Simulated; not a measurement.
# BaF2: a listed cell, distorted in several ways

Aim: see how energy, forces, stress and gap of BaF2 answer to random distortions, distortions that keep the symmetry, other functionals. Nothing is relaxed unless a step says so.

Computed with an electronic-structure code (DFT PBE, scalar-relativistic, plane waves, PAW, unless a step's input says otherwise).

## (1) The system as given

Symmetry: P6_3/mmc, No. 194, hexagonal system. The conventional cell has a = 4.455 Å, b = 4.455 Å, c = 6.217 Å, α = 90.00°, β = 90.00°, γ = 120.00°. Ba (site symmetry -6m2) is surrounded by 11 F at 2.57 to 3.11 Å. Around F (site symmetry -3m) lie 6 Ba at 3.01 Å and 6 F at 3.01 Å. Around F (site symmetry -6m2) lie 3 Ba at 2.57 Å.

Structure file:

```
CELL_PARAMETERS angstrom
4.45539 0.00000 0.00000
-2.22770 3.85848 0.00000
0.00000 0.00000 6.21667
ATOMIC_POSITIONS crystal
Ba 0.33333 0.66667 0.25000
Ba 0.66667 0.33333 0.75000
F 0.00000 0.00000 0.50000
F 0.00000 0.00000 0.00000
F 0.66667 0.33333 0.25000
F 0.33333 0.66667 0.75000
```

The structure comes from the Materials Project (structure only).

## (2) A distortion that keeps the symmetry

What differs from the listed cell: strain xx, yy, zz, yz, xz, xy = +5.6, +5.6, -0.4, +0.0, +0.0, +0.0 %.

input.yaml reads:

```yaml
crystal:
  lattice:
    - [4.7036002689, 0.0, 0.0]
    - [-2.3518001344, 4.0734373221, 0.0]
    - [0.0, 0.0, 6.1900004857]
  atoms:
    - { symbol: Ba, position: [0.33333333, 0.66666667, 0.25] }
    - { symbol: Ba, position: [0.66666667, 0.33333333, 0.75] }
    - { symbol: F, position: [0.0, 0.0, 0.5] }
    - { symbol: F, position: [0.0, 0.0, 0.0] }
    - { symbol: F, position: [0.66666667, 0.33333333, 0.25] }
    - { symbol: F, position: [0.33333333, 0.66666667, 0.75] }
basis:
  ecutwfc: 420
kpoints:
  mp_grid: { grid: [6, 6, 4] }
hamiltonian:
  xc: pbe
scf:
  occupations: { method: gaussian, width: 0.02 }
output:
  forces: true
  stress: true
  eigenvalues: true
```

Log, shortened:

```text
Warning: RAYON_NUM_THREADS=1 ignored (pool sized by the plan → 1); use --threads N
[...]
Pseudopotentials: kind: paw
Pseudopotential: Ba, paw, valence charge 10, recommended cutoff 420 eV (normal), Ba.paw
Pseudopotential: F, paw, valence charge 7, recommended cutoff 420 eV (normal), F.paw
Functional definition: PBE
[...]
Crystal: 6 atoms, lattice volume = 118.599 Å³
Basis set: ecut = 420 eV, 2283 PW (Γ), exchange–correlation on 64×64×90 points (8 copies of the dense FFT grid, shifted against one another)
Bands: 30, of which v1, the nominal top of the filled ones, is band 24 counted from 1 (23 counted from 0)
Symmetry: 24 space group operations
Space group: P63/mmc (ITA 194), of the structure as read, at distance tolerance 4.9e-5 Å
k-points: 21 of 144
[...]
SCF iter   1: F=—  HF=-15143.591736 eV  |F-HF|=—  |Δ(HF+E_count)|=         —  Δρ=1.43e-3  dr2=2.15e-3  ethr=1.77e-3  ⟨swp⟩=8.0  Hψ=3428  notcnv=0
[...]
SCF iter   7: F=-15143.593516 eV  HF=-15143.593516 eV  |F-HF|=2.37e-8  |Δ(HF+E_count)|=   7.45e-7  Δρ=6.09e-6  dr2=5.72e-8  ethr=2.08e-10  ⟨swp⟩=8.3  Hψ=3390  notcnv=0
[...]
SCF converged after 7 iterations
Free energy (F): -15143.593516 eV
[...]
E sigma→0 (E₀):  -15143.593516 eV
Fermi energy:    7.116150 eV
[...]
--- Forces (eV/Å), atoms counted from 1 ---
  atom   1  Ba     0.00000000    -0.00000000     0.00000000
  atom   2  Ba    -0.00000000     0.00000000    -0.00000000
  atom   3  F      0.00000000     0.00000000     0.00000000
  atom   4  F      0.00000000    -0.00000000    -0.00000000
  atom   5  F     -0.00000000     0.00000000    -0.00000000
  atom   6  F      0.00000000    -0.00000000     0.00000000
[...]
--- Stress (GPa, compression-positive) ---
       -8.246147      -0.000000      -0.000000
       -0.000000      -8.246147      -0.000000
       -0.000000      -0.000000      -2.539120
  P = ⅓ Tr σ = -6.3438 GPa (-63.438 kbar)
--- Band table (eV; the first three rows and the last of 21) ---
[...]
```

Run time: 5.5 s. Hardware: 1 thread of an Arm CPU, shared host; peak memory 0.37 GiB.

## (3) A change within the space group

The change: strain xx, yy, zz, yz, xz, xy = +5.6, +5.6, +2.6, +0.0, +0.0, +0.0 %.

Edit input.yaml of step 2 so:

```diff
@@ -2,5 +2,5 @@
   lattice:
-    - [4.7036002689, 0.0, 0.0]
-    - [-2.3518001344, 4.0734373221, 0.0]
-    - [0.0, 0.0, 6.1900004857]
+    - [4.7053378711, 0.0, 0.0]
+    - [-2.3526689356, 4.0749421299, 0.0]
+    - [0.0, 0.0, 6.378925087]
   atoms:
```

Log, shortened:

```text
Warning: RAYON_NUM_THREADS=1 ignored (pool sized by the plan → 1); use --threads N
[...]
[... 4 set-up lines as earlier in the session ...]
[...]
Crystal: 6 atoms, lattice volume = 122.309 Å³
Basis set: ecut = 420 eV, 2391 PW (Γ), exchange–correlation on 64×64×90 points (8 copies of the dense FFT grid, shifted against one another)
Bands: 30, of which v1, the nominal top of the filled ones, is band 24 counted from 1 (23 counted from 0)
[... 1 set-up line as earlier in the session ...]
Space group: P63/mmc (ITA 194), of the structure as read, at distance tolerance 5.0e-5 Å
k-points: 21 of 144
[...]
SCF iter   1: F=—  HF=-15143.519889 eV  |F-HF|=—  |Δ(HF+E_count)|=         —  Δρ=1.47e-3  dr2=2.44e-3  ethr=1.77e-3  ⟨swp⟩=8.0  Hψ=3423  notcnv=0
[...]
SCF iter   8: F=-15143.521627 eV  HF=-15143.521627 eV  |F-HF|=1.18e-8  |Δ(HF+E_count)|=   6.26e-9  Δρ=3.63e-6  dr2=1.51e-8  ethr=2.08e-10  ⟨swp⟩=8.5  Hψ=2791  notcnv=0
[...]
SCF converged after 8 iterations
Free energy (F): -15143.521627 eV
[...]
E sigma→0 (E₀):  -15143.521627 eV
Fermi energy:    6.670306 eV
[...]
--- Forces (eV/Å), atoms counted from 1 ---
  atom   1  Ba    -0.00000000    -0.00000000    -0.00000000
  atom   2  Ba     0.00000000     0.00000000     0.00000000
  atom   3  F      0.00000000     0.00000000     0.00000000
  atom   4  F      0.00000000    -0.00000000     0.00000000
  atom   5  F      0.00000000     0.00000000    -0.00000000
  atom   6  F     -0.00000000    -0.00000000     0.00000000
[...]
--- Stress (GPa, compression-positive) ---
       -8.647106       0.000000      -0.000000
        0.000000      -8.647106       0.000000
       -0.000000       0.000000      -3.354682
  P = ⅓ Tr σ = -6.8830 GPa (-68.830 kbar)
--- Band table (eV; the first three rows and the last of 21) ---
[...]
```

It took 5.7 s on 1 thread of an Arm CPU, shared host; peak memory 0.37 GiB.

## (4) A change within the space group

Against the listed cell: strain xx, yy, zz, yz, xz, xy = -1.9, -1.9, +1.1, +0.0, +0.0, +0.0 %.

Edit input.yaml of step 3 so:

```diff
@@ -2,5 +2,5 @@
   lattice:
-    - [4.7053378711, 0.0, 0.0]
-    - [-2.3526689356, 4.0749421299, 0.0]
-    - [0.0, 0.0, 6.378925087]
+    - [4.3702925081, 0.0, 0.0]
+    - [-2.185146254, 3.784784334, 0.0]
+    - [0.0, 0.0, 6.284431703]
   atoms:
```

Log, shortened:

```text
Warning: RAYON_NUM_THREADS=1 ignored (pool sized by the plan → 1); use --threads N
[...]
[... 4 set-up lines as earlier in the session ...]
[...]
Crystal: 6 atoms, lattice volume = 103.948 Å³
Basis set: ecut = 420 eV, 2019 PW (Γ), exchange–correlation on 60×60×90 points (8 copies of the dense FFT grid, shifted against one another)
Bands: 30, of which v1, the nominal top of the filled ones, is band 24 counted from 1 (23 counted from 0)
[... 1 set-up line as earlier in the session ...]
Space group: P63/mmc (ITA 194), of the structure as read, at distance tolerance 4.7e-5 Å
k-points: 21 of 144
[...]
SCF iter   1: F=—  HF=-15143.984073 eV  |F-HF|=—  |Δ(HF+E_count)|=         —  Δρ=1.45e-3  dr2=2.25e-3  ethr=1.77e-3  ⟨swp⟩=8.5  Hψ=3466  notcnv=0
[...]
SCF iter   7: F=-15143.985199 eV  HF=-15143.985199 eV  |F-HF|=9.71e-10  |Δ(HF+E_count)|=   3.37e-7  Δρ=4.07e-6  dr2=1.83e-8  ethr=2.08e-10  ⟨swp⟩=7.8  Hψ=3304  notcnv=0
[...]
SCF converged after 7 iterations
Free energy (F): -15143.985199 eV
[...]
E sigma→0 (E₀):  -15143.985199 eV
Fermi energy:    8.445830 eV
[...]
--- Forces (eV/Å), atoms counted from 1 ---
  atom   1  Ba     0.00000000    -0.00000000    -0.00000000
  atom   2  Ba    -0.00000000     0.00000000     0.00000000
  atom   3  F     -0.00000000    -0.00000000     0.00000000
  atom   4  F     -0.00000000     0.00000000    -0.00000000
  atom   5  F     -0.00000000     0.00000000    -0.00000000
  atom   6  F      0.00000000    -0.00000000     0.00000000
[...]
--- Stress (GPa, compression-positive) ---
        2.026214       0.000000      -0.000000
        0.000000       2.026214       0.000000
       -0.000000       0.000000       0.631391
  P = ⅓ Tr σ = 1.5613 GPa (15.613 kbar)
--- Band table (eV; the first three rows and the last of 21) ---
[...]
```

Wall time 5.1 s (1 thread of an Arm CPU, shared host); peak memory 0.35 GiB.

## (5) Another functional, on a distorted cell: PBEsol

Against the listed cell: strain xx, yy, zz, yz, xz, xy = -3.0, -3.0, -3.0, +0.0, +0.0, +0.0 %.

Edit input.yaml of step 4 so:

```diff
@@ -2,5 +2,5 @@
   lattice:
-    - [4.3702925081, 0.0, 0.0]
-    - [-2.185146254, 3.784784334, 0.0]
-    - [0.0, 0.0, 6.284431703]
+    - [4.3196347185, 0.0, 0.0]
+    - [-2.1598173593, 3.7409134014, 0.0]
+    - [0.0, 0.0, 6.0272480651]
   atoms:
@@ -17,3 +17,3 @@
 hamiltonian:
-  xc: pbe
+  xc: pbesol
 scf:
```

Log, shortened:

```text
Warning: RAYON_NUM_THREADS=1 ignored (pool sized by the plan → 1); use --threads N
[...]
[... 3 set-up lines as earlier in the session ...]
Functional definition: PBEsol
[...]
Crystal: 6 atoms, lattice volume = 97.397 Å³
Basis set: ecut = 420 eV, 1911 PW (Γ), exchange–correlation on 60×60×90 points (8 copies of the dense FFT grid, shifted against one another)
Bands: 30, of which v1, the nominal top of the filled ones, is band 24 counted from 1 (23 counted from 0)
[... 1 set-up line as earlier in the session ...]
Space group: P63/mmc (ITA 194), of the structure as read, at distance tolerance 4.6e-5 Å
k-points: 21 of 144
[...]
SCF iter   1: F=—  HF=-14938.559628 eV  |F-HF|=—  |Δ(HF+E_count)|=         —  Δρ=1.35e-2  dr2=1.12e-1  ethr=1.77e-3  ⟨swp⟩=8.5  Hψ=3478  notcnv=0
[...]
SCF iter   7: F=-14938.527602 eV  HF=-14938.527602 eV  |F-HF|=2.51e-8  |Δ(HF+E_count)|=   1.47e-7  Δρ=8.45e-6  dr2=4.37e-8  ethr=2.08e-10  ⟨swp⟩=7.2  Hψ=2849  notcnv=0
[...]
SCF converged after 7 iterations
Free energy (F): -14938.527602 eV
[...]
E sigma→0 (E₀):  -14938.527602 eV
Fermi energy:    9.089622 eV
[...]
--- Forces (eV/Å), atoms counted from 1 ---
  atom   1  Ba    -0.00000000     0.00000000    -0.00000000
  atom   2  Ba     0.00000000     0.00000000     0.00000000
  atom   3  F      0.00000000     0.00000000     0.00000000
  atom   4  F      0.00000000    -0.00000000    -0.00000000
  atom   5  F      0.00000000    -0.00000000     0.00000000
  atom   6  F     -0.00000000     0.00000000    -0.00000000
[...]
--- Stress (GPa, compression-positive) ---
        1.832830      -0.000000      -0.000000
       -0.000000       1.832830       0.000000
       -0.000000       0.000000       0.323651
  P = ⅓ Tr σ = 1.3298 GPa (13.298 kbar)
--- Band table (eV; the first three rows and the last of 21) ---
[...]
```

Wall time 5 s (1 thread of an Arm CPU, shared host); peak memory 0.35 GiB.

## (6) A distortion that keeps the symmetry

Against the listed cell: strain xx, yy, zz, yz, xz, xy = +4.4, +4.4, +5.9, +0.0, +0.0, +0.0 %.

Edit input.yaml of step 5 so:

```diff
@@ -2,5 +2,5 @@
   lattice:
-    - [4.3196347185, 0.0, 0.0]
-    - [-2.1598173593, 3.7409134014, 0.0]
-    - [0.0, 0.0, 6.0272480651]
+    - [4.6516058621, 0.0, 0.0]
+    - [-2.3258029311, 4.0284088451, 0.0]
+    - [0.0, 0.0, 6.5837021968]
   atoms:
@@ -17,3 +17,3 @@
 hamiltonian:
-  xc: pbesol
+  xc: pbe
 scf:
```

Log, shortened:

```text
Warning: RAYON_NUM_THREADS=1 ignored (pool sized by the plan → 1); use --threads N
[...]
[... 4 set-up lines as earlier in the session ...]
[...]
Crystal: 6 atoms, lattice volume = 123.369 Å³
Basis set: ecut = 420 eV, 2429 PW (Γ), exchange–correlation on 64×64×90 points (8 copies of the dense FFT grid, shifted against one another)
Bands: 30, of which v1, the nominal top of the filled ones, is band 24 counted from 1 (23 counted from 0)
[... 2 set-up lines as earlier in the session ...]
k-points: 21 of 144
[...]
SCF iter   1: F=—  HF=-15143.581679 eV  |F-HF|=—  |Δ(HF+E_count)|=         —  Δρ=1.50e-3  dr2=2.63e-3  ethr=1.77e-3  ⟨swp⟩=8.2  Hψ=3467  notcnv=0
[...]
SCF iter   8: F=-15143.583433 eV  HF=-15143.583433 eV  |F-HF|=9.12e-9  |Δ(HF+E_count)|=   5.68e-9  Δρ=3.26e-6  dr2=1.20e-8  ethr=2.08e-10  ⟨swp⟩=7.0  Hψ=2649  notcnv=0
[...]
SCF converged after 8 iterations
Free energy (F): -15143.583433 eV
[...]
E sigma→0 (E₀):  -15143.583433 eV
Fermi energy:    6.458929 eV
[...]
--- Forces (eV/Å), atoms counted from 1 ---
  atom   1  Ba     0.00000000    -0.00000000     0.00000000
  atom   2  Ba    -0.00000000     0.00000000     0.00000000
  atom   3  F     -0.00000000     0.00000000     0.00000000
  atom   4  F     -0.00000000    -0.00000000    -0.00000000
  atom   5  F      0.00000000     0.00000000     0.00000000
  atom   6  F      0.00000000    -0.00000000     0.00000000
[...]
--- Stress (GPa, compression-positive) ---
       -7.994724       0.000000       0.000000
        0.000000      -7.994724       0.000000
        0.000000       0.000000      -3.613433
  P = ⅓ Tr σ = -6.5343 GPa (-65.343 kbar)
--- Band table (eV; the first three rows and the last of 21) ---
[...]
```

It took 5.8 s on 1 thread of an Arm CPU, shared host; peak memory 0.37 GiB.

## (7) Random moves and strain, cell strained

The change: strain xx, yy, zz, yz, xz, xy = -3.1, -2.7, -3.4, -1.0, -1.0, +1.0 %; atoms moved by 0.15 Å root mean square, at most 0.20 Å.

input.yaml reads:

```yaml
crystal:
  lattice:
    - [4.3167387147, 0.0439747039, -0.0432618414]
    - [-2.1202861466, 3.7319291315, -0.0169538926]
    - [-0.0603638657, -0.0621667, 6.0066087207]
  atoms:
    - { symbol: Ba, position: [0.3072274984, 0.6420844596, 0.2444713166] }
    - { symbol: Ba, position: [0.6598530303, 0.2949944118, 0.7496461128] }
    - { symbol: F, position: [0.0053421625, -0.0019385865, 0.5185066925] }
    - { symbol: F, position: [-0.0267670085, 0.0143657557, -0.0146863192] }
    - { symbol: F, position: [0.6869230155, 0.3379569108, 0.2414069751] }
    - { symbol: F, position: [0.3674213017, 0.7125370488, 0.7606552222] }
basis:
  ecutwfc: 420
kpoints:
  mp_grid: { grid: [6, 6, 4] }
hamiltonian:
  xc: pbe
scf:
  occupations: { method: gaussian, width: 0.02 }
output:
  forces: true
  stress: true
  eigenvalues: true
  populations: true
```

Log, shortened:

```text
Warning: RAYON_NUM_THREADS=1 ignored (pool sized by the plan → 1); use --threads N
[...]
[... 4 set-up lines as earlier in the session ...]
[...]
Crystal: 6 atoms, lattice volume = 97.305 Å³
Basis set: ecut = 420 eV, 1911 PW (Γ), exchange–correlation on 60×60×90 points (8 copies of the dense FFT grid, shifted against one another)
Bands: 30, of which v1, the nominal top of the filled ones, is band 24 counted from 1 (23 counted from 0)
Symmetry: 1 space group operations
Space group: P1 (ITA 1), of the structure as read, at distance tolerance 4.6e-5 Å
k-points: 76 of 144 (time reversal used)
[...]
SCF iter   1: F=—  HF=-15143.306544 eV  |F-HF|=—  |Δ(HF+E_count)|=         —  Δρ=1.31e-3  dr2=1.59e-3  ethr=1.77e-3  ⟨swp⟩=9.2  Hψ=12995  notcnv=0
[...]
SCF converged after 7 iterations
Free energy (F): -15143.307833 eV
[...]
E sigma→0 (E₀):  -15143.307833 eV
Fermi energy:    9.358881 eV
[...]
--- Forces (eV/Å), atoms counted from 1 ---
  atom   1  Ba     0.78238185     0.61402814     0.08749306
  atom   2  Ba    -0.08340645     2.61184556    -0.25744791
  atom   3  F      0.08370000     0.15593981    -0.58585714
  atom   4  F      0.59285512     0.05505177     0.61008615
  atom   5  F     -1.04624218    -0.58203178     0.09178474
  atom   6  F     -0.32929155    -2.85477924     0.05394715
[...]
--- Stress (GPa, compression-positive) ---
        7.853868       1.159468       0.903945
        1.159468      12.849543       0.305278
        0.903945       0.305278       5.266910
  P = ⅓ Tr σ = 8.6568 GPa (86.568 kbar)
--- Band table (eV; the first three rows and the last of 76) ---
[...]
--- Löwdin populations: 6 sites ---
  site symbol       q [e]
     0     Ba      8.2111
     1     Ba      8.2065
     2      F      7.7749
     3      F      7.7745
     4      F      7.7759
     5      F      7.7721
  spilling = 0.010105 (of n_electrons = 48.000000)
```

Wall time 33 s (1 thread of an Arm CPU, shared host); peak memory 0.41 GiB.

Site by site:

| atom | Löwdin electrons |
| --- | --- |
| Ba1 | 8.21 |
| Ba2 | 8.21 |
| F3 | 7.77 |
| F4 | 7.77 |
| F5 | 7.78 |
| F6 | 7.77 |

The Löwdin counts miss 0.49 of the 48 electrons, which the atomic orbitals do not span, so they are no charges.

## (8) A distortion that keeps the symmetry

The change: strain xx, yy, zz, yz, xz, xy = +5.0, +5.0, -1.0, +0.0, +0.0, +0.0 %.

input.yaml reads:

```yaml
crystal:
  lattice:
    - [4.6789619596, 0.0, 0.0]
    - [-2.3394809798, 4.0520999204, 0.0]
    - [0.0, 0.0, 6.1556223006]
  atoms:
    - { symbol: Ba, position: [0.33333333, 0.66666667, 0.25] }
    - { symbol: Ba, position: [0.66666667, 0.33333333, 0.75] }
    - { symbol: F, position: [0.0, 0.0, 0.5] }
    - { symbol: F, position: [0.0, 0.0, 0.0] }
    - { symbol: F, position: [0.66666667, 0.33333333, 0.25] }
    - { symbol: F, position: [0.33333333, 0.66666667, 0.75] }
basis:
  ecutwfc: 420
kpoints:
  mp_grid: { grid: [6, 6, 4] }
hamiltonian:
  xc: pbe
scf:
  occupations: { method: gaussian, width: 0.02 }
output:
  forces: true
  stress: true
  eigenvalues: true
  populations: true
```

Log, shortened:

```text
Warning: RAYON_NUM_THREADS=1 ignored (pool sized by the plan → 1); use --threads N
[...]
[... 4 set-up lines as earlier in the session ...]
[...]
Crystal: 6 atoms, lattice volume = 116.708 Å³
Basis set: ecut = 420 eV, 2235 PW (Γ), exchange–correlation on 64×64×90 points (8 copies of the dense FFT grid, shifted against one another)
Bands: 30, of which v1, the nominal top of the filled ones, is band 24 counted from 1 (23 counted from 0)
[... 2 set-up lines as earlier in the session ...]
k-points: 21 of 144
[...]
SCF iter   1: F=—  HF=-15143.662472 eV  |F-HF|=—  |Δ(HF+E_count)|=         —  Δρ=1.40e-3  dr2=2.03e-3  ethr=1.77e-3  ⟨swp⟩=8.2  Hψ=3438  notcnv=0
[...]
SCF converged after 7 iterations
Free energy (F): -15143.664225 eV
[...]
E sigma→0 (E₀):  -15143.664225 eV
Fermi energy:    7.299359 eV
[...]
--- Forces (eV/Å), atoms counted from 1 ---
  atom   1  Ba    -0.00000000     0.00000000     0.00000000
  atom   2  Ba     0.00000000    -0.00000000     0.00000000
  atom   3  F      0.00000000     0.00000000     0.00000000
  atom   4  F      0.00000000    -0.00000000     0.00000000
  atom   5  F      0.00000000    -0.00000000     0.00000000
  atom   6  F      0.00000000     0.00000000     0.00000000
[...]
--- Stress (GPa, compression-positive) ---
       -7.682464       0.000000       0.000000
        0.000000      -7.682464       0.000000
        0.000000       0.000000      -2.138959
  P = ⅓ Tr σ = -5.8346 GPa (-58.346 kbar)
--- Band table (eV; the first three rows and the last of 21) ---
[...]
--- Löwdin populations: 6 sites ---
  site symbol       q [e]
     0     Ba      8.2212
     1     Ba      8.2212
     2      F      7.7781
     3      F      7.7781
     4      F      7.7788
     5      F      7.7788
  spilling = 0.009245 (of n_electrons = 48.000000)
```

It took 6.8 s on 1 thread of an Arm CPU, shared host; peak memory 0.36 GiB.

Per atom:

| atom | Löwdin electrons |
| --- | --- |
| Ba1 | 8.22 |
| Ba2 | 8.22 |
| F3 | 7.78 |
| F4 | 7.78 |
| F5 | 7.78 |
| F6 | 7.78 |

The Löwdin counts miss 0.44 of the 48 electrons, which the atomic orbitals do not span, so they are no charges.

## (9) Summary of results

```
step                                             case  energy (meV/atom)  pressure (GPa)  largest force (eV/Å)  gap on the mesh (eV)
   2             a distortion that keeps the symmetry               +0.0            -6.3                  0.00                  5.27
   3                  a change within the space group              +12.0            -6.9                  0.00                  5.16
   4                  a change within the space group              -65.3             1.6                  0.00                  6.15
   5  another functional, on a distorted cell: PBEsol                n/a             1.3                  0.00                  6.13
   6             a distortion that keeps the symmetry               +1.7            -6.5                  0.00                  5.20
   7           random moves and strain, cell strained              +47.6             8.7                  2.87                  6.30
   8             a distortion that keeps the symmetry              -11.8            -5.8                  0.00                  5.35
```

Energies are counted from step 2, with the smearing taken to zero. Other atoms or functionals have another zero of energy (n/a). 

In words: Among the distorted cells of the listed formula and level the largest force, 2.87 eV/Å, acts on F6 in step 7. Among the distorted cells of the listed formula and level the gap runs from 5.16 eV to 6.30 eV.

These are semilocal Kohn-Sham gaps, which aren't the measured quantity. Such gaps usually fall short of the measured ones.
